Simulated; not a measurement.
The system is SnSe2.

```
Sn Se
1.0
     3.81100    0.00000    0.00000
    -1.90550    3.30042    0.00000
     0.00000    0.00000    6.13600
Sn Se
1 2
Direct
  0.00000 0.00000 0.00000
  0.66667 0.33333 0.75100
  0.33333 0.66667 0.24900
```

```yaml
Program: an electronic-structure code
Task: relaxation of cell and atoms
Functional: RPBE
Potentials_or_basis: built-in PAW
Cutoff: "420 eV (not typed: the program's choice for these potentials)"
k_mesh: 8 × 8 × 5
Occupations: fermi-dirac, width 0.05 eV
Spin: no spin polarisation
```

At the start: volume 25.73 Å³/atom.

Where does the relaxation end?

It ends after 15 steps and the volume is 35.91 Å³/atom (+39.6 %); space group P-3m1 (No. 164, to 0.05 Å).

The path:
| step | energy change (eV) | largest force (eV/Å) | volume (Å³) |
| --- | --- | --- | --- |
| 1 | 0.0000 | 0.8323 | 77.18 |
| 2 | -0.0689 | 0.9719 | 86.54 |
| 3 | -0.1863 | 0.1147 | 92.62 |
| 4 | -0.2277 | 0.0610 | 91.33 |
| 5 | -0.2473 | 0.0526 | 92.81 |
| 6 | -0.2524 | 0.0464 | 95.09 |
| 7 | -0.2536 | 0.0032 | 96.60 |
| 8 | -0.2665 | 0.0009 | 96.60 |
| 9 | -0.2713 | 0.0112 | 98.49 |
| 10 | -0.2773 | 0.0209 | 102.51 |
| 11 | -0.2787 | 0.0118 | 104.22 |
| 12 | -0.2786 | 0.0647 | 108.50 |
| 13 | -0.2793 | 0.0011 | 108.13 |
| 14 | -0.2794 | 0.0001 | 107.72 |
| 15 | -0.2820 | 0.0015 | 107.72 |

Final structure:
```xyz
3
Lattice="3.9145 0.0000 0.0000 -1.9572 3.3900 0.0000 0.0000 0.0000 8.1172" Properties=species:S:1:pos:R:3 pbc="T T T"
Sn    0.0000    0.0000    0.0000
Se    1.9572    1.1300    6.5206
Se    0.0000    2.2600    1.5966
```

Caveat: the volume moved by over 15 %; the plane-wave basis is chosen anew once the cell has moved, so the energies of steps on either side of that aren't comparable; this functional lacks dispersion, which binds the layers, so the pressure and a relaxed spacing across them are unreliable, and here the layers came unbound; the volume moved by +40 % from the deposited cell, more than functionals usually miss; the PAW data sets come from PBE, with cores solved anew for the run's functional, which leaves a small shift of forces and pressure.

Cost: the RPBE cell relaxation behind this (3 atoms in its input) needed 76 s on 2 threads of Intel Xeon at 2.5 GHz (Skylake/Cascade Lake), with a peak memory of 0.48 GiB. Command: `dft run input.yaml --threads 2 --pin off --max-ram 5632MiB --backend cpu --events-out ev --progress --plain --runs-dir out`. The host was shared, so the time is rough. The program was a development build.
